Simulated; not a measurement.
# GaH6OPSi: one molecule under many settings, part 2 of 2

Gaussian basis; the settings change from run to run.

## Step 6: B97M-V/def2-TZVPP

Set apart from the defaults: atoms shaken by 0.03 Å, finite nuclei.

in.yaml

```yaml
crystal:
  periodic: [false, false, false]
  atoms:
    - {symbol: O, position_ang: [-0.330608, 1.283553, -0.647236]}
    - {symbol: P, position_ang: [-1.072147, -0.137637, -1.360837]}
    - {symbol: Si, position_ang: [0.063924, -1.466524, 0.103092]}
    - {symbol: Ga, position_ang: [0.976106, 0.640326, 0.952147]}
    - {symbol: H, position_ang: [-0.117491, 1.934087, -1.272596]}
    - {symbol: H, position_ang: [-2.251526, -0.052000, -0.566895]}
    - {symbol: H, position_ang: [0.861309, -2.384739, -0.620456]}
    - {symbol: H, position_ang: [-0.893338, -2.255353, 0.904710]}
    - {symbol: H, position_ang: [0.414013, 1.342454, 2.256053]}
    - {symbol: H, position_ang: [2.405429, 1.080487, 0.379115]}
basis:
  gaussian: {orbitals: def2-TZVPP, nuclear_model: gaussian}
hamiltonian: {xc: {name: B97M-V}}
output: {forces: true}
```

Launch:

```console
$ dft run in.yaml --threads 2 --pin off --events-out ev --progress --plain --max-ram 31744MiB --backend cpu
```

The program printed, shortened:

```text
Functional definition: B97M-V
  name "B97M-V"
  cite "Mardirossian & Head-Gordon, J. Chem. Phys. 142, 074111 (2015) doi:10.1063/1.4907719"
  cite "Becke, J. Chem. Phys. 107, 8554 (1997) doi:10.1063/1.475007"
  cite "Vydrov & Van Voorhis, J. Chem. Phys. 133, 244103 (2010) doi:10.1063/1.3521275"
  # Of w^i u^j: cxij and so on, Table III.
[...]
  gx(w, u) = cx00 + cx01*u + cx02*u^2 + (cx10 + cx11*u)*w
  gss(w, u) = css00 + css02*u^2 + css10*w + (css32*w^3 + css42*w^4)*u^2
  gos(w, u) = cos00 + cos01*u + cos03*u^3 + cos10*w + cos32*w^3*u^2
[...]
      + integral(e_c_pw_mod_opposite_spin*gos(b97_w_opposite, b97_u_opposite)) + vv10(b, c)
1448 factors; their error is unknown
[...]
mean field -71675.63197912 eV, -2634.0308917445 hartree, gradient 6.8e-5 eV, S^2 0.000000; 0 other end points of the search recorded, 0 dependent functions left out
[...]
Atom 0 at    -0.330608     1.283553    -0.647236 Å, force    -0.525258    -1.480656     1.129523 eV/Å
Atom 1 at    -1.072147    -0.137637    -1.360837 Å, force     0.093878     0.452838     0.153759 eV/Å
Atom 2 at     0.063924    -1.466524     0.103092 Å, force    -0.738386     1.051635     0.795135 eV/Å
Atom 3 at     0.976106     0.640326     0.952147 Å, force     0.313109    -0.026550    -0.054912 eV/Å
Atom 4 at    -0.117491     1.934087    -1.272596 Å, force     0.386568     1.196006    -1.245604 eV/Å
Atom 5 at    -2.251526    -0.052000    -0.566895 Å, force     0.048952    -0.106032    -0.049736 eV/Å
Atom 6 at     0.861309    -2.384739    -0.620456 Å, force     0.831983    -0.865364    -0.735473 eV/Å
Atom 7 at    -0.893338    -2.255353     0.904710 Å, force    -0.140697    -0.108398     0.097119 eV/Å
Atom 8 at     0.414013     1.342454     2.256053 Å, force    -0.008100    -0.079607    -0.186997 eV/Å
Atom 9 at     2.405429     1.080487     0.379115 Å, force    -0.262049    -0.033872     0.097187 eV/Å
Dipole moment:    -0.200582     0.103838    -0.315563 e Å
```

Wall time 14 s (2 threads of AMD EPYC 7R13, shared host).

Largest force 1.935 eV/Å, dipole 1.86 D.

## Step 7: B97/def2-SVPD

Set apart from the defaults: atoms shaken by 0.15 Å.

in.yaml

```yaml
crystal:
  periodic: [false, false, false]
  atoms:
    - {symbol: O, position_ang: [-0.410323, 1.453321, -0.558404]}
    - {symbol: P, position_ang: [-0.989354, -0.211386, -1.253506]}
    - {symbol: Si, position_ang: [0.427983, -1.585307, 0.190320]}
    - {symbol: Ga, position_ang: [1.022718, 0.509410, 1.178691]}
    - {symbol: H, position_ang: [-0.186960, 1.830155, -1.562685]}
    - {symbol: H, position_ang: [-2.179752, -0.056661, -0.546310]}
    - {symbol: H, position_ang: [0.930575, -2.584373, -0.873050]}
    - {symbol: H, position_ang: [-0.938200, -2.058568, 0.747318]}
    - {symbol: H, position_ang: [0.203355, 1.259518, 2.239571]}
    - {symbol: H, position_ang: [2.133761, 1.146469, 0.192329]}
basis:
  gaussian: {orbitals: def2-SVPD}
hamiltonian: {xc: {name: B97}}
output: {forces: true}
```

Launched as before.

The program printed, shortened:

```text
Functional definition: B97
  name "B97"
  cite "Becke, J. Chem. Phys. 107, 8554 (1997) doi:10.1063/1.475007"
[...]
      + integral(e_c_pw_opposite_spin*poly(b97_u_opposite, cos0, cos1, cos2))
1507 factors; integrals over basis functions are off by at most 1.2e-3 eV
[...]
mean field -71668.74302631 eV, -2633.7777273983 hartree, gradient 4.4e-5 eV, S^2 0.000000; 0 other end points of the search recorded, 0 dependent functions left out
[...]
reference -71668.74305937 eV, -2633.7777286129 hartree; 37, 37 occupied and 120, 120 virtual orbitals, 1507 factors
Total energy: -71668.74305937 eV, -2633.7777286129 hartree
Atom 0 at    -0.410323     1.453321    -0.558404 Å, force     0.172961    -0.270745    -5.169167 eV/Å
Atom 1 at    -0.989354    -0.211386    -1.253506 Å, force     1.497125     1.310003     0.519888 eV/Å
Atom 2 at     0.427983    -1.585307     0.190320 Å, force    -2.421394    -0.392731    -0.706103 eV/Å
Atom 3 at     1.022718     0.509410     1.178691 Å, force     0.663230     0.936350    -1.697061 eV/Å
Atom 4 at    -0.186960     1.830155    -1.562685 Å, force    -0.426876    -0.823313     4.304627 eV/Å
Atom 5 at    -2.179752    -0.056661    -0.546310 Å, force    -0.575180    -0.471942     0.595225 eV/Å
Atom 6 at     0.930575    -2.584373    -0.873050 Å, force     0.037214     0.516921     0.766159 eV/Å
Atom 7 at    -0.938200    -2.058568     0.747318 Å, force     0.967138    -0.521443     0.058467 eV/Å
Atom 8 at     0.203355     1.259518     2.239571 Å, force    -0.046250    -0.111566     0.526958 eV/Å
Atom 9 at     2.133761     1.146469     0.192329 Å, force     0.132033    -0.171535     0.801006 eV/Å
Dipole moment:     0.104265    -0.127591    -0.015252 e Å
```

Wall time 9 s (2 threads of AMD EPYC 7R13, shared host).

Largest force 5.179 eV/Å, dipole 0.79 D.

## Step 8: revPBE/aug-cc-pVTZ

This run has charge -1, multiplicity 2, density fitting with def2-universal-jkfit, high accuracy.

in.yaml

```yaml
crystal:
  periodic: [false, false, false]
  atoms:
    - {symbol: O, position_ang: [-0.353329, 1.308898, -0.625393]}
    - {symbol: P, position_ang: [-1.060746, -0.087080, -1.360263]}
    - {symbol: Si, position_ang: [0.046692, -1.455173, 0.099786]}
    - {symbol: Ga, position_ang: [0.999891, 0.613408, 0.954120]}
    - {symbol: H, position_ang: [-0.105389, 1.967165, -1.281231]}
    - {symbol: H, position_ang: [-2.266501, -0.053332, -0.608515]}
    - {symbol: H, position_ang: [0.892802, -2.399368, -0.681533]}
    - {symbol: H, position_ang: [-0.926553, -2.261047, 0.887660]}
    - {symbol: H, position_ang: [0.386335, 1.280207, 2.235189]}
    - {symbol: H, position_ang: [2.386780, 1.086323, 0.380189]}
basis:
  gaussian: {orbitals: aug-cc-pVTZ, fitting: {mean_field: def2-universal-jkfit}}
total_charge: -1
magnetization: {spin_polarized: true, initial_magnetization: 1}
hamiltonian: {xc: {name: revPBE}}
accuracy: high
output: {forces: true}
```

Launch:

```console
$ dft run in.yaml --threads 2 --pin off --events-out ev --progress --plain --max-ram 31744MiB --backend cuda --devices 0, --max-vram 18GiB
```

The program printed, shortened:

```text
Functional definition: revPBE
  name "revPBE"
  cite "Zhang & Yang, Phys. Rev. Lett. 80, 890 (1998) doi:10.1103/PhysRevLett.80.890"
  cite "Perdew, Burke & Ernzerhof, Phys. Rev. Lett. 77, 3865 (1996) doi:10.1103/PhysRevLett.77.3865"
[...]
707 factors; integrals over basis functions are off by at most 1.1e0 eV
[...]
mean field -71684.29532111 eV, -2634.3492636903 hartree, gradient 5.4e-8 eV, S^2 0.751884; 8 other end points of the search recorded, 0 dependent functions left out
[...]
reference -71684.29532888 eV, -2634.3492639757 hartree; 38, 37 occupied and 305, 306 virtual orbitals, 707 factors
Total energy: -71684.29532888 eV, -2634.3492639757 hartree
Atom 0 at    -0.353329     1.308898    -0.625393 Å, force     0.155839     0.432798     1.439445 eV/Å
Atom 1 at    -1.060746    -0.087080    -1.360263 Å, force    -0.623956    -1.167648    -1.384369 eV/Å
Atom 2 at     0.046692    -1.455173     0.099786 Å, force     0.142170     0.466136     0.176652 eV/Å
Atom 3 at     0.999891     0.613408     0.954120 Å, force     0.231406    -0.259729     0.170910 eV/Å
Atom 4 at    -0.105389     1.967165    -1.281231 Å, force     0.300656     0.817587    -0.855249 eV/Å
Atom 5 at    -2.266501    -0.053332    -0.608515 Å, force    -0.337533     0.035345     0.229277 eV/Å
Atom 6 at     0.892802    -2.399368    -0.681533 Å, force     0.183517    -0.299327    -0.172897 eV/Å
Atom 7 at    -0.926553    -2.261047     0.887660 Å, force    -0.207784    -0.285914     0.196189 eV/Å
Atom 8 at     0.386335     1.280207     2.235189 Å, force    -0.096607     0.159357     0.236889 eV/Å
Atom 9 at     2.386780     1.086323     0.380189 Å, force     0.252291     0.101394    -0.036847 eV/Å
Dipole moment:    -0.019317    -0.710628     0.439387 e Å
```

Run time: 5.5 s. Hardware: 1 × H100 (card shared with other runs) with 2 threads of AMD EPYC 7R13, shared host; peak host memory 0.98 GiB.

Largest force 1.916 eV/Å, ⟨S²⟩ 0.752.

## Step 9: wB97X/def2-mTZVP

Set apart from the defaults: density fitting with def2-universal-jkfit, a grid of angular degree 11, a point charge of 2.00 e beside it.

in.yaml: that of step 8 with these lines changed.

```diff
@@ -14,7 +14,3 @@
 basis:
-  gaussian: {orbitals: aug-cc-pVTZ, fitting: {mean_field: def2-universal-jkfit}}
-total_charge: -1
-magnetization: {spin_polarized: true, initial_magnetization: 1}
-hamiltonian: {xc: {name: revPBE}}
-accuracy: high
-output: {forces: true}
+  gaussian: {orbitals: def2-mTZVP, fitting: {mean_field: def2-universal-jkfit}, final_grid: {core_spheres: 5, valence_spheres: 4, degree: 11}, point_charges: [{charge: 2.00, position_ang: [6.127, 0.334, 0.771]}]}
+hamiltonian: {xc: {name: wB97X}}
```

Launch:

```console
$ dft run in.yaml --threads 2 --pin off --events-out ev --progress --plain --max-ram 31744MiB --backend cpu
```

The program printed, shortened:

```text
Functional definition: wB97X
  name "wB97X"
  cite "Chai & Head-Gordon, J. Chem. Phys. 128, 084106 (2008) doi:10.1063/1.2834918"
  cite "Becke, J. Chem. Phys. 107, 8554 (1997) doi:10.1063/1.475007"
[...]
  # The coefficients of nought are those of the uniform gas.
[...]
      + exact_x_lr(omega)
[...]
      + integral(e_c_pw_opposite_spin*poly(b97_u_opposite, 1, cos1, cos2, cos3, cos4))
707 factors; integrals over basis functions are off by at most 8.8e-1 eV
707 factors; integrals over basis functions are off by at most 2.6e-6 eV
[...]
mean field -71691.16655555 eV, -2634.6017768986 hartree, gradient 8.8e-5 eV, S^2 0.000000; 0 other end points of the search recorded, 0 dependent functions left out
reference -71691.16650881 eV, -2634.6017751809 hartree; 37, 37 occupied and 85, 85 virtual orbitals, 707 factors
Total energy: -71691.16650881 eV, -2634.6017751809 hartree
```

Wall time 2 s (2 threads of AMD EPYC 7R13, shared host).

## Step 10: CAM-B3LYP/def2-SVPD

This run has D4 dispersion, high accuracy.

in.yaml: that of step 9 with these lines changed.

```diff
@@ -14,3 +14,4 @@
 basis:
-  gaussian: {orbitals: def2-mTZVP, fitting: {mean_field: def2-universal-jkfit}, final_grid: {core_spheres: 5, valence_spheres: 4, degree: 11}, point_charges: [{charge: 2.00, position_ang: [6.127, 0.334, 0.771]}]}
-hamiltonian: {xc: {name: wB97X}}
+  gaussian: {orbitals: def2-SVPD}
+hamiltonian: {xc: {name: CAM-B3LYP}, dispersion: d4}
+accuracy: high
```

Launched as before.

The program printed, shortened:

```text
Functional definition: CAM-B3LYP
  name "CAM-B3LYP"
  cite "Yanai, Tew & Handy, Chem. Phys. Lett. 393, 51 (2004) doi:10.1016/j.cplett.2004.06.011"
  cite "Iikura, Tsuneda, Yanai & Hirao, J. Chem. Phys. 115, 3540 (2001) doi:10.1063/1.1383587"
  cite "Becke, Phys. Rev. A 38, 3098 (1988) doi:10.1103/PhysRevA.38.3098"
  cite "Lee, Yang & Parr, Phys. Rev. B 37, 785 (1988) doi:10.1103/PhysRevB.37.785"
  cite "Vosko, Wilk & Nusair, Can. J. Phys. 58, 1200 (1980) doi:10.1139/p80-159"
[...]
  # Exact exchange under (alpha + beta erf(omega r))/r, Becke's under what is left of 1/r.
[...]
3080 factors; integrals over basis functions are off by at most 4.3e-9 eV
720 factors; integrals over basis functions are off by at most 1.7e-9 eV
[...]
mean field -71678.55460828 eV, -2634.1382963851 hartree, gradient 3.1e-8 eV, S^2 0.000000; 0 other end points of the search recorded, 0 dependent functions left out
reference -71678.55463239 eV, -2634.1382972711 hartree; 37, 37 occupied and 120, 120 virtual orbitals, 3080 factors
Total energy: -71678.80608484 eV, -2634.1475379779 hartree
```

It took 12 s on 2 threads of AMD EPYC 7R13, shared host; peak memory 1.1 GiB.

## Step 11: All runs side by side

| level | charge | multiplicity | geometry | functions | energy (eV) | time |
| --- | --- | --- | --- | --- | --- | --- |
| revPBE/6-31G | -1 | 2 | shaken, point charge | 76 | -71674.156 | 7.5 s |
| wB97X/cc-pVTZ-DK | 0 | 1 | shaken | 225 | -72247.439 | 15 s |
| LC-wPBE/aug-cc-pVDZ | 0 | 1 | shaken | 167 | -71674.464 | 5.5 s |
| B97/aug-cc-pVTZ | 1 | 2 | relaxed | 343 | -71677.844 | 8 s |
| B97M-V/def2-TZVPP | 0 | 1 | shaken | 247 | -71675.632 | 14 s |
| B97/def2-SVPD | 0 | 1 | shaken | 157 | -71668.743 | 9 s |
| revPBE/aug-cc-pVTZ | -1 | 2 | relaxed | 343 | -71684.295 | 5.5 s |
| wB97X/def2-mTZVP | 0 | 1 | relaxed, point charge | 122 | -71691.167 | 2 s |
| CAM-B3LYP/def2-SVPD | 0 | 1 | relaxed | 157 | -71678.806 | 12 s |

## Step 12: Summary of results

What follows sums up all 2 parts.

| quantity | value |
| --- | --- |
| runs | 9 |
| quickest | wB97X/def2-mTZVP, 2 s |
| slowest | wB97X/cc-pVTZ-DK, 15 s |

The runs differ in state or geometry as well as level, so their energies can't be set against each other. Run time spans a factor of 7, from wB97X/def2-mTZVP to wB97X/cc-pVTZ-DK. The jobs differ in tasks and options as well as level.
